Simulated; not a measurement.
# C on a Pd(100) slab cut from the Fm-3m phase: a line through a two-coordinate scan

One line of a two-coordinate grid on C on a Pd(100) slab cut from the Fm-3m phase (3 atoms of substrate and one adsorbate in a 1 × 1 cell): height of C4 above the plane of Pd3 is varied, at position of C4 along the diagonal of the surface cell, from above Pd3 = 0.00 Å.

Method: DFT PBE, scalar-relativistic, plane waves, PAW.

5 further runs of the same task are left out: 5 set aside as unsound or not needed.

### 1 The structure to begin with

Symmetry: P4mm, No. 99, tetragonal system. Conventional cell: a = 2.788 Å, b = 2.788 Å, c = 20.887 Å, α = 90.00°, β = 90.00°, γ = 90.00°. Pd (site symmetry 4mm) is surrounded by 8 Pd at 2.77 to 2.79 Å. Pd (site symmetry 4mm) is surrounded by 12 Pd at 2.77 to 2.79 Å. Around Pd (site symmetry 4mm) lie 1 C at 1.84 Å. C (site symmetry 4mm) has 1 Pd at 1.84 Å as nearest neighbours.

As a file:

```cif
data_structure
_symmetry_space_group_name_H-M 'P4mm'
_symmetry_Int_Tables_number 99
_cell_length_a 2.7876
_cell_length_b 2.7876
_cell_length_c 20.8873
_cell_angle_alpha 90.000
_cell_angle_beta 90.000
_cell_angle_gamma 90.000
_cell_volume 162.31
loop_
_atom_site_label
_atom_site_type_symbol
_atom_site_symmetry_multiplicity
_atom_site_Wyckoff_symbol
_atom_site_fract_x
_atom_site_fract_y
_atom_site_fract_z
_atom_site_occupancy
Pd1 Pd 1 b 0.50000 0.50000 0.19150 1
Pd2 Pd 1 a 0.00000 0.00000 0.28456 1
Pd3 Pd 1 b 0.50000 0.50000 0.37761 1
C1 C 1 b 0.50000 0.50000 0.46570 1
```

This is the geometry of the first run shown, built on a cell relaxed beforehand with the same method.

### 2 The scan

Atoms count from 1 in the order of the input.

C is moved along a line over the surface and along the normal, above a rigid substrate.

- position of C4 along the diagonal of the surface cell, from above Pd3: 6 values from 0.00 to 3.29 Å, periodic
- height of C4 above the plane of Pd3: 8 values from 0.41 to 3.91 Å

Nothing else is relaxed. Points are written as (first, second).

### 3 Point (0.00 Å, 1.84 Å)

The cell repeats along c, and a dipole correction in the vacuum removes the field between the copies.

The input, input.yaml:

```yaml
crystal:
  lattice:
    - [2.7875943971, 0.0, 0.0]
    - [0.0, 2.7875943971, 0.0]
    - [0.0, 0.0, 20.8873314266]
  atoms:
    - { symbol: Pd, position: [0.5, 0.5, 0.1915036401] }
    - { symbol: Pd, position: [0.0, 0.0, 0.2845584823] }
    - { symbol: Pd, position: [0.5, 0.5, 0.3776131697] }
    - { symbol: C, position: [0.5, 0.5, 0.4657048441], spin: 2.0 }
basis:
  ecutwfc: 420
kpoints:
  mp_grid: { grid: [10, 10, 1] }
hamiltonian:
  xc: pbe
scf:
  occupations: { method: gaussian, width: 0.1 }
output:
  forces: true
  eigenvalues: true
  populations: true
  write_density: true
  write_potential: true
  elf: true
  volumetric_format: npy
magnetization:
  spin_polarized: true
efield:
  axis: 3
  dipole_correction: true
  ramp_width: 0.04
```

The run is started by

```
$ dft run input.yaml --threads 1 --pin off --max-ram 3072MiB --backend cpu --events-out ev --progress --plain --runs-dir out
```

The program printed:

```text
Warning: RAYON_NUM_THREADS=1 ignored (pool sized by the plan → 1); use --threads N
Engine: dft, aarch64-unknown-linux-gnu
Pseudopotentials: kind: paw
Pseudopotential: Pd, paw, valence charge 18, recommended cutoff 420 eV (normal), Pd.paw
Pseudopotential: C, paw, valence charge 4, recommended cutoff 420 eV (normal), C.paw
Functional definition: PBE
  parameter kappa = 0.804
  parameter beta = 0.06672455060314922
  exchange = pbe_x(kappa = kappa, mu = beta*pi^2/3)
  correlation = pbe_c(beta = beta)
Crystal: 4 atoms, lattice volume = 162.309 Å³
Basis set: ecut = 420 eV, 3225 PW (Γ), exchange–correlation on 40×40×288 points (8 copies of the dense FFT grid, shifted against one another)
Bands: 36, of which v1, the nominal top of the filled ones, is band 29 counted from 1 (28 counted from 0)
Symmetry: 8 space group operations
k-points: 21 of 100
Non-local potential: Pd, projectors of the file, l = 0: 2, l = 1: 2, l = 2: 2, l = 3: 1
Non-local potential: C, projectors of the file, l = 0: 2, l = 1: 2, l = 2: 1
PAW form: soft (Blöchl's): semilocal exchange-correlation on the pseudo side does not see the compensation charge
PAW one-centre angular grid: Pd, 590 points (default); XC on 64 Gauss nodes
PAW one-centre angular grid: C, 110 points (default); XC on 64 Gauss nodes
Initial density: superposition of atomic densities (neutral atoms: chi_scale 0, normalization atom)
Starting moments: Σ|m| = 2 μB on 1 of 4 sites
Initial wavefunctions: pseudopotential atomic-orbital guess
Functional: x = pbe(κ = 0.804, μ = 0.2195149727645171), c = pbe(β = 0.06672455060314922)
SCF iter   1: F=—  HF=-21171.133486 eV  |F-HF|=—  |Δ(HF+E_count)|=         —  Δρ=8.38e-2 (↑7.06e-2 ↓8.38e-2)  dr2=1.26e2  dr2_m=3.58e-1  M=0.780 μB ∫|m|=1.068 μB  β_m=0.30  ethr=3.10e-3  p=-0.000 e·Å  D=-1.03e-6 V/Å  ΔV_dip=0.00 eV  dr2_dipole=2.29e1  V_vac-E_F(+/−)=3.01/3.01 eV  ⟨swp⟩=6.9  Hψ=6446  notcnv=0
efield: sawtooth ramp at fractional position 0.8086 (placed from the atoms, in the widest stretch of the axis that holds none; the zero of the levels goes with the place), width 0.0400; the density the first Hamiltonian is built on has a dipole p = -0.000 e·Å; the dipole correction subtracts the counter field D = -1.03e-6 V/Å, which shifts the + side's vacuum level by +0.00 eV against the − side's; the planar-averaged density in the ramp window peaks in size at 3.5e-6 e/Å³
preconditioner: auto → LDOS  [metal: Δε(μ)=0.027 eV  Ē_g=6.176 eV  σ=0.100 eV  W_gap=0.15  n_scr=26 (ndim 8)  ℏωp=17.0 eV  f_vac=0.586  D(μ)=4.78/eV (n_scr^D=26)]
spin=Collinear: LDOS preconditioning applied to the charge; magnetization (m = ρ↑ − ρ↓) channel mixes plain (no charge-response kernel on spin).
SCF iter   2: F=—  HF=-21166.655738 eV  |F-HF|=—  |Δ(HF+E_count)|=    4.48e0  Δρ=4.94e-2 (↑4.13e-2 ↓4.94e-2)  dr2=6.14e1  dr2_m=1.22e-1  M=0.758 μB ∫|m|=0.977 μB  β_m=0.30  ethr=3.10e-3  p=-0.001 e·Å  D=-1.55e-3 V/Å  ΔV_dip=0.03 eV  dr2_dipole=1.24e1  V_vac-E_F(+/−)=3.68/3.65 eV  ⟨swp⟩=2.1  Hψ=3177  notcnv=0  defer=59  κ⁻¹=1.0e0(r=1)
SCF iter   3: F=—  HF=-21164.515680 eV  |F-HF|=—  |Δ(HF+E_count)|=    2.14e0  Δρ=2.39e-2 (↑2.39e-2 ↓1.90e-2)  dr2=3.84e0  dr2_m=1.33e-1  M=0.505 μB ∫|m|=0.683 μB  β_m=0.30  ethr=3.10e-3  p=-0.023 e·Å  D=-2.60e-2 V/Å  ΔV_dip=0.54 eV  dr2_dipole=6.57e-1  V_vac-E_F(+/−)=5.35/4.81 eV  ⟨swp⟩=2.9  Hψ=3263  notcnv=0  defer=60  κ⁻¹=1.3e-2(r=2)
SCF iter   4: F=—  HF=-21164.245390 eV  |F-HF|=—  |Δ(HF+E_count)|=   2.70e-1  Δρ=1.01e-2 (↑8.55e-3 ↓1.01e-2)  dr2=1.12e0  dr2_m=6.27e-2  M=0.551 μB ∫|m|=0.647 μB  β_m=0.30  ethr=3.10e-3  p=-0.023 e·Å  D=-2.52e-2 V/Å  ΔV_dip=0.53 eV  dr2_dipole=1.13e-1  V_vac-E_F(+/−)=5.27/4.75 eV  ⟨swp⟩=2.1  Hψ=2658  notcnv=0  defer=72  κ⁻¹=3.6e-3(r=3)
SCF iter   5: F=—  HF=-21164.223841 eV  |F-HF|=—  |Δ(HF+E_count)|=   2.15e-2  Δρ=8.43e-3 (↑8.43e-3 ↓5.10e-3)  dr2=2.37e-1  dr2_m=5.28e-2  M=0.467 μB ∫|m|=0.565 μB  β_m=0.30  ethr=1.92e-3  p=-0.034 e·Å  D=-3.82e-2 V/Å  ΔV_dip=0.80 eV  dr2_dipole=5.37e-2  V_vac-E_F(+/−)=5.79/5.00 eV  ⟨swp⟩=2.0  Hψ=1710  notcnv=0  defer=77  κ⁻¹=2.2e-4(r=4)
SCF iter   6: F=—  HF=-21164.249442 eV  |F-HF|=—  |Δ(HF+E_count)|=   2.56e-2  Δρ=6.94e-3 (↑6.94e-3 ↓3.78e-3)  dr2=1.53e-1  dr2_m=3.75e-2  M=0.426 μB ∫|m|=0.508 μB  β_m=0.30  ethr=4.09e-4  p=-0.039 e·Å  D=-4.32e-2 V/Å  ΔV_dip=0.90 eV  dr2_dipole=4.35e-2  V_vac-E_F(+/−)=5.99/5.09 eV  ⟨swp⟩=1.6  Hψ=1617  notcnv=0  defer=75  κ⁻¹=2.4e-5(r=5)
SCF iter   7: F=—  HF=-21164.264775 eV  |F-HF|=—  |Δ(HF+E_count)|=   1.53e-2  Δρ=4.25e-3 (↑3.85e-3 ↓4.25e-3)  dr2=2.09e-2  dr2_m=2.32e-2  M=0.421 μB ∫|m|=0.477 μB  β_m=0.30  ethr=2.64e-4  p=-0.040 e·Å  D=-4.45e-2 V/Å  ΔV_dip=0.93 eV  dr2_dipole=9.05e-3  V_vac-E_F(+/−)=6.06/5.13 eV  ⟨swp⟩=1.6  Hψ=1734  notcnv=0  defer=71  κ⁻¹=3.0e-6(r=6)
SCF iter   8: F=—  HF=-21164.275361 eV  |F-HF|=—  |Δ(HF+E_count)|=   1.06e-2  Δρ=3.64e-3 (↑3.64e-3 ↓3.45e-3)  dr2=3.18e-3  dr2_m=1.81e-2  M=0.383 μB ∫|m|=0.435 μB  β_m=0.99  ethr=3.61e-5  p=-0.042 e·Å  D=-4.68e-2 V/Å  ΔV_dip=0.98 eV  dr2_dipole=4.03e-4  V_vac-E_F(+/−)=6.10/5.13 eV  ⟨swp⟩=2.0  Hψ=2019  notcnv=0  defer=71
Mixer restart at iter 8: flushing history
spin-set hold released at iteration 8 (site moments contracting): the magnetisation degrees of freedom join the quasi-Newton model from the next iteration; the mixer history was flushed
SCF iter   9: F=—  HF=-21164.297943 eV  |F-HF|=—  |Δ(HF+E_count)|=   2.26e-2  Δρ=2.49e-3 (↑2.49e-3 ↓1.88e-3)  dr2=1.24e-2  dr2_m=6.35e-3  M=0.277 μB ∫|m|=0.313 μB  β_m=0.52  ethr=5.48e-6  p=-0.043 e·Å  D=-4.75e-2 V/Å  ΔV_dip=0.99 eV  dr2_dipole=1.85e-3  V_vac-E_F(+/−)=6.11/5.12 eV  ⟨swp⟩=2.7  Hψ=2305  notcnv=0  defer=71
density mixer auto → msr1: a metal under ldos (density of states about μ 2.16 of a free-electron gas's, 26 screened modes)
[... 6 lines left out ...]
SCF iter  16: F=—  HF=-21164.313284 eV  |F-HF|=—  |Δ(HF+E_count)|=   2.48e-6  Δρ=8.78e-5 (↑5.24e-5 ↓8.78e-5)  dr2=2.76e-5  dr2_m=5.25e-6  M=0.011 μB ∫|m|=0.013 μB  β_m=0.96  ethr=2.95e-7  p=-0.045 e·Å  D=-5.03e-2 V/Å  ΔV_dip=1.05 eV  dr2_dipole=7.86e-6  V_vac-E_F(+/−)=6.16/5.11 eV  ⟨swp⟩=2.4  Hψ=2025  notcnv=0  defer=72
SCF iter  17: F=—  HF=-21164.313286 eV  |F-HF|=—  |Δ(HF+E_count)|=   1.35e-6  Δρ=3.69e-5 (↑2.79e-5 ↓3.69e-5)  dr2=3.53e-6  dr2_m=1.20e-6  M=0.002 μB ∫|m|=0.005 μB  β_m=0.98  ethr=4.75e-8  p=-0.045 e·Å  D=-5.03e-2 V/Å  ΔV_dip=1.05 eV  dr2_dipole=6.00e-7  V_vac-E_F(+/−)=6.16/5.11 eV  ⟨swp⟩=2.2  Hψ=2121  notcnv=0  defer=72
SCF iter  18: F=—  HF=-21164.313287 eV  |F-HF|=—  |Δ(HF+E_count)|=   1.68e-6  Δρ=2.07e-5 (↑1.42e-5 ↓2.07e-5)  dr2=1.70e-6  dr2_m=2.51e-7  M=0.000 μB ∫|m|=0.001 μB  β_m=0.97  ethr=6.08e-9  p=-0.045 e·Å  D=-5.03e-2 V/Å  ΔV_dip=1.05 eV  dr2_dipole=4.57e-8  V_vac-E_F(+/−)=6.16/5.11 eV  ⟨swp⟩=2.3  Hψ=2392  notcnv=0  defer=72
SCF iter  19: F=—  HF=-21164.313288 eV  |F-HF|=—  |Δ(HF+E_count)|=   4.59e-7  Δρ=1.52e-5 (↑1.52e-5 ↓1.50e-5)  dr2=1.42e-6  dr2_m=2.81e-8  M=0.000 μB ∫|m|=0.001 μB  β_m=0.73  ethr=2.93e-9  p=-0.045 e·Å  D=-5.03e-2 V/Å  ΔV_dip=1.05 eV  dr2_dipole=1.42e-9  V_vac-E_F(+/−)=6.16/5.11 eV  ⟨swp⟩=2.2  Hψ=2547  notcnv=0  defer=72
SCF iter  20: F=—  HF=-21164.313288 eV  |F-HF|=—  |Δ(HF+E_count)|=   2.88e-7  Δρ=2.41e-6 (↑2.41e-6 ↓2.16e-6)  dr2=2.79e-8  dr2_m=6.04e-9  M=0.000 μB ∫|m|=0.000 μB  β_m=0.75  ethr=1.72e-10  p=-0.045 e·Å  D=-5.03e-2 V/Å  ΔV_dip=1.05 eV  dr2_dipole=9.43e-9  V_vac-E_F(+/−)=6.16/5.11 eV  ⟨swp⟩=19.0  Hψ=13657  notcnv=0
SCF iter  21: F=—  HF=-21164.313288 eV  |F-HF|=—  |Δ(HF+E_count)|=   2.73e-8  Δρ=1.48e-6 (↑1.48e-6 ↓1.46e-6)  dr2=2.16e-9  dr2_m=2.83e-9  M=0.000 μB ∫|m|=0.000 μB  β_m=0.87  ethr=4.81e-11  p=-0.045 e·Å  D=-5.03e-2 V/Å  ΔV_dip=1.05 eV  dr2_dipole=9.56e-11  V_vac-E_F(+/−)=6.16/5.11 eV  ⟨swp⟩=10.1  Hψ=9350  notcnv=0
SCF iter  22: F=—  HF=-21164.313288 eV  |F-HF|=—  |Δ(HF+E_count)|=   9.49e-9  Δρ=9.03e-7 (↑8.65e-7 ↓9.03e-7)  dr2=2.27e-9  dr2_m=9.50e-10  M=0.000 μB ∫|m|=0.000 μB  β_m=0.90  ethr=3.72e-12  p=-0.045 e·Å  D=-5.03e-2 V/Å  ΔV_dip=1.05 eV  dr2_dipole=2.18e-10  V_vac-E_F(+/−)=6.16/5.11 eV  ⟨swp⟩=9.4  Hψ=9106  notcnv=0
SCF iter  23: F=—  HF=-21164.313288 eV  |F-HF|=—  |Δ(HF+E_count)|=   1.41e-9  Δρ=6.29e-7 (↑5.88e-7 ↓6.29e-7)  dr2=2.06e-9  dr2_m=2.94e-10  M=0.000 μB ∫|m|=0.000 μB  β_m=0.78  ethr=3.72e-12  p=-0.045 e·Å  D=-5.03e-2 V/Å  ΔV_dip=1.05 eV  dr2_dipole=1.29e-10  V_vac-E_F(+/−)=6.16/5.11 eV  ⟨swp⟩=9.1  Hψ=8942  notcnv=0
SCF iter  24: F=—  HF=-21164.313288 eV  |F-HF|=—  |Δ(HF+E_count)|=   1.76e-9  Δρ=3.60e-7 (↑3.10e-7 ↓3.60e-7)  dr2=3.03e-10  dr2_m=1.22e-10  M=0.000 μB ∫|m|=0.000 μB  β_m=0.80  ethr=3.55e-12  p=-0.045 e·Å  D=-5.03e-2 V/Å  ΔV_dip=1.05 eV  dr2_dipole=2.28e-11  V_vac-E_F(+/−)=6.16/5.11 eV  ⟨swp⟩=9.0  Hψ=8480  notcnv=0
SCF iter  25: F=-21164.313288 eV  HF=-21164.313288 eV  |F-HF|=4.73e-11  |Δ(HF+E_count)|=  3.93e-10  Δρ=1.47e-7 (↑1.47e-7 ↓1.21e-7)  dr2=5.35e-11  dr2_m=1.35e-11  M=0.000 μB ∫|m|=0.000 μB  ethr=1.00e-12  p=-0.045 e·Å  D=-5.03e-2 V/Å  ΔV_dip=1.05 eV  dr2_dipole=5.95e-14  V_vac-E_F(+/−)=6.16/5.11 eV  ⟨swp⟩=7.6  Hψ=7933  notcnv=0
SCF 1 converged in 25 iterations: F = -21164.313288 eV  dr2 = 5.35e-11
WARN: the starting moments were not kept: the SCF closed with an absolute magnetisation of 2.7e-5 μB, where they sum to 2 μB in size (1 site). That is at most 0.1 of that sum. Measured as dr2_m measures the in/out step, that magnetisation stands 1.6e-10 eV from none, at or under the dr2_threshold of 1.0e-7 eV: it is no larger than a step whose dr2_m would equal this threshold. The system may hold no moment; this SCF shows only that its start led to no more than that. To try another start: raise the starting moments (crystal.atoms[].spin, magnetization.per_species, magnetization.initial_magnetization, or on a non-collinear deck that types none of these the spinor_matrix: blocks that start its atoms; where the total moment is fixed, keep their sum and leave initial_magnetization as it is; typed ones take the place of any that the run laid by itself, positive ones on a crystal's lanthanoids without a Hubbard term where scf.initial_density.shell_occupations: [] is typed) or, if the notice of its spin-set hold's release reads "site moments contracting" or "site moments show no strong build", lengthen the hold (scf.mixing.spin_hold: { on: { confirm: 4 } }). Each may lead to a state that holds a moment. A second SCF, from the converged charge density, with the starting moments and any scf.initial_density.shell_occupations laid on it anew, would have followed, and was not run: the deck does not ask for one (magnetization.retry_lost_moments is false, the default). To let it run, set magnetization.retry_lost_moments: true and run the deck again, where that key's refused combinations let it; where memory then withholds it, that run's warning says so.
WARN: The output density's exchange-correlation potential varies sharply where the density is thin. Do not read a vacuum level from v_tot or v_xc, or from such a field of the output density. On a cell that repeats whose density bears no net charge and no dipole along the vacuum's axis use v_es (v_loc + v_h of the components); under efield.dipole_correction with no amplitude use v_es + v_field, which holds any external_charges[].barrier, or the levels of the report's work_function block, which leave it out; under a non-zero efield.amplitude the vacuum is tilted and has no level; on a cell that repeats and bears such a dipole with no correction it is tilted too, and efield.dipole_correction with no amplitude gives each side of its ramp a level where efield: is served; in a cell that repeats whose density bears a net charge (total_charge, or a fill off its count) it is curved and has none; of a slab under crystal.periodic whose density bears no net charge use v_es, which has a level on each side, short of where the two are joined; of another it falls or rises all the way out and has none; of a slab beside external_charges read slab_vacuum_level instead, which it has where they leave it neutral. The grid or the basis barely resolves most such structure, and the values can differ between equally converged runs; as a rule a tighter scf.convergence.dr2_threshold does not remove it. Where the density itself ripples (under the LDA too) a higher basis.ecutwfc lessens it. The files hold the spikes' plane waves up to the density's cutoff. Files: v_tot_of_output_density and the like, and their columns of v_z.tsv (output.write_potential); v_xc_of_output_density and the like, and their columns of v_comp_z.tsv (output.write_potential_components). Measured: with its Gaussian average of σ = 0.25 Å subtracted twice, the exchange-correlation potential is over 0.1 eV at 1 of the grid points where the equally averaged density (valence and model cores) is under 1e-3 e/Å³, and 0.166 eV at the most among them, at an averaged density of 1.6e-7 e/Å³. See output.write_potential in the manual, Limitations
SCF converged after 25 iterations
Magnetization: 0.0000 μB (29.0000 up, 29.0000 down)
Absolute magnetization: 0.0000 μB (∫|ρ↑−ρ↓|, with the PAW one-centre terms)
Spin contamination: 0.0000 ħ² per cell (⟨S²⟩ above its minimum at these occupations)
Per-site moments (μB) at R_I (Å): [(7.906352739482346e-6, 1.141901328529594), (1.0398391516172245e-5, 1.141900392057169), (1.4043706591190833e-6, 0.758999999635736), (3.64060098091162e-6, 0.758999999635736)]
Free energy (F): -21164.313288 eV
Harris-Foulkes:  -21164.313288 eV  (|F-HF|=4.73e-11)
Internal energy: -21164.285047 eV  (E = F + TS)
E sigma→0 (E₀):  -21164.299167 eV
Entropy (-TS):   -0.028241 eV (-7.060 meV/atom)
Fermi energy:    2.083084 eV
Dipole field:    D = -0.050313 V/Å  (p = -0.045129 e·Å, saw-weighted, corrected)
Work function:   Φ+ = 6.1641 eV   Φ− = 5.1132 eV
Levels:          The Fermi level and band energies are counted from a zero that moves with the ramp; work functions are not
--- Per-component energies (eV) ---
  E_band       = -1387.343415
  E_kinetic    = 1614.311442
  E_local      = -71881.352925  (includes V_loc(G=0)·N_el)
  E_nonlocal   = 680.068137
  E_hartree    = 34940.771057
  E_xc         = -548.491456
  E_vxc        = -686.667229  (∫ρ·V_xc dr)
  E_paw        = -11348.403701  (= ΣΔE_a)
  E_vpaw       = -993.324376  (= ΣTr[D̂ρ^β])
  E_aug_tail   = 0.000649  (compensation charges beyond the density's cutoff)
  E_efield     = 0.001135  (sawtooth field / dipole correction)
  E_vefield    = -1.920957  (∫n·V_field dr)
  E_ewald      = 25378.810615
  E_smearing   = -0.028241  (= −TS)
  E_closure    = -0.000000  (closes the sum)
  Σ components = -21164.313288   (vs F -21164.313288, Δ=0.00e0)
--- Forces (eV/Å), atoms counted from 1 ---
  atom   1  Pd    -0.00000000     0.00000000    -0.11663593
  atom   2  Pd    -0.00000000     0.00000000    -0.26266421
  atom   3  Pd     0.00000000     0.00000000     2.18693663
  atom   4  C      0.00000000     0.00000000    -1.80763491
  max |Σ_I F_I| component: 1.58e-6 eV/Å
--- Band table (eV; the first three rows and the last of 42) ---
  k-point 0 ↑: bands = ["-83.2759", "-81.8373", "-81.3266", "-49.5113", "-48.6427", "-48.6427", "-47.5831", "-47.4754", "-47.4754", "-47.0373", "-47.0373", "-46.9243", "-9.1104", "-4.0732", "-3.5259", "-2.9016", "-2.2167", "-1.8702", "-1.2932", "-1.2932", "-1.1362", "-0.8340", "0.4092", "0.4092", "0.4337", "0.8154", "1.4001", "1.8867", "1.9241", "1.9241", "2.0716", "4.2325", "4.7122", "4.7122", "7.2947", "7.9282"]
  k-point 1 ↑: bands = ["-83.2745", "-81.8358", "-81.3252", "-49.5096", "-48.6608", "-48.6412", "-47.5812", "-47.4944", "-47.4737", "-47.0549", "-47.0362", "-46.9227", "-9.0112", "-3.8726", "-3.4051", "-2.7824", "-2.0796", "-1.7550", "-1.4450", "-1.2707", "-1.0962", "-0.7010", "0.1602", "0.2224", "0.5776", "0.8266", "1.2224", "1.5816", "1.9598", "2.0116", "2.1955", "4.2502", "4.7550", "4.8166", "7.4997", "8.1157"]
  k-point 2 ↑: bands = ["-83.2708", "-81.8319", "-81.3214", "-49.5051", "-48.7080", "-48.6372", "-47.5767", "-47.5434", "-47.4693", "-47.1003", "-47.0331", "-46.9189", "-8.7337", "-3.3967", "-3.1744", "-2.4343", "-1.9446", "-1.7793", "-1.2177", "-1.1810", "-1.0016", "-0.3358", "-0.1716", "0.0862", "0.6009", "0.6178", "0.9076", "1.3533", "1.7600", "2.0741", "2.6880", "3.4689", "4.8662", "5.8241", "8.1000", "8.6719"]
  k-point 20 ↓: bands = ["-83.2465", "-81.8062", "-81.2963", "-49.4740", "-48.8093", "-48.8093", "-47.6492", "-47.6492", "-47.5384", "-47.2045", "-47.2045", "-46.9015", "-6.8007", "-3.1728", "-3.1728", "-2.9901", "-2.5980", "-1.7292", "-1.4219", "-1.4219", "-0.3497", "0.5717", "0.5717", "1.3729", "1.5695", "1.7307", "2.2162", "2.2162", "2.3804", "2.7539", "4.9117", "6.9056", "6.9056", "10.0419", "10.0419", "11.0311"]
--- Löwdin populations: 4 sites ---
  site symbol       q [e]    m [muB]
     0     Pd     17.4406     0.0000
     1     Pd     17.4409     0.0000
     2     Pd     17.0204     0.0000
     3      C      4.3789     0.0000
  spilling = 0.029639 (of n_electrons = 58.000000)
```

Run time: 81 s. Hardware: 1 thread of Arm Neoverse V1, shared host; peak memory 0.46 GiB.

Read from this run: work function 6.16 eV (top face), 5.11 eV (bottom face); dipole along +c -0.045 e·Å per cell.

Site by site:

```
atom  Löwdin electrons
 Pd1             17.44
 Pd2             17.44
 Pd3             17.02
  C4              4.38
```

The Löwdin counts miss 1.72 of the 58 electrons, which the atomic orbitals do not span, so they are no charges.

Density in a lattice plane of the grid's cell (edges 2.79 and 20.89 Å, at 0.500 of the third edge), which holds Pd and C.

Values in e/Å³, 12 rows by 6 columns:
```
0.00 0.00 0.00 0.00 0.00 0.00
0.00 0.00 0.00 0.00 0.00 0.00
0.00 0.00 0.00 0.00 0.00 0.00
0.00 0.00 0.00 0.00 0.00 0.00
0.00 0.00 0.00 0.00 0.00 0.00
0.06 0.14 0.47 0.82 0.47 0.14
0.15 0.32 1.19 2.28 1.19 0.32
0.20 0.26 0.52 0.79 0.52 0.26
0.21 0.21 0.26 0.31 0.26 0.21
0.19 0.53 3.79 7.84 3.79 0.53
0.00 0.00 0.01 0.01 0.01 0.00
0.00 0.00 0.00 0.00 0.00 0.00
```
Columns run along the first of these edges and rows up along the second, over one cell in 6 and 12 even steps from the bottom left corner. Atoms in the plane (fractional): Pd at (0.50, 0.19), Pd at (0.50, 0.38), C at (0.50, 0.47).

ELF in the same plane.

Ten even steps from '0' (0.00) to '9' (0.96):
```
000000
000000
000000
000000
000000
000000
000000
000000
003530
069996
157575
125452
224542
221112
222222
235353
113431
000000
000000
000000
```
Columns run along the first of these edges and rows up along the second, over one cell in 6 and 20 even steps from the bottom left corner. Atoms in the plane (fractional): Pd at (0.50, 0.19), Pd at (0.50, 0.38), C at (0.50, 0.47).

Both are smooth fields of the valence electrons: close to the nuclei they are not physical.

The highest ELF values outside the cores: 0.97 beside C, off the lines to its neighbours, 0.8 Å from C; 0.81 in the shell around C, 0.6 Å from C.

[end of part 1 of 2]
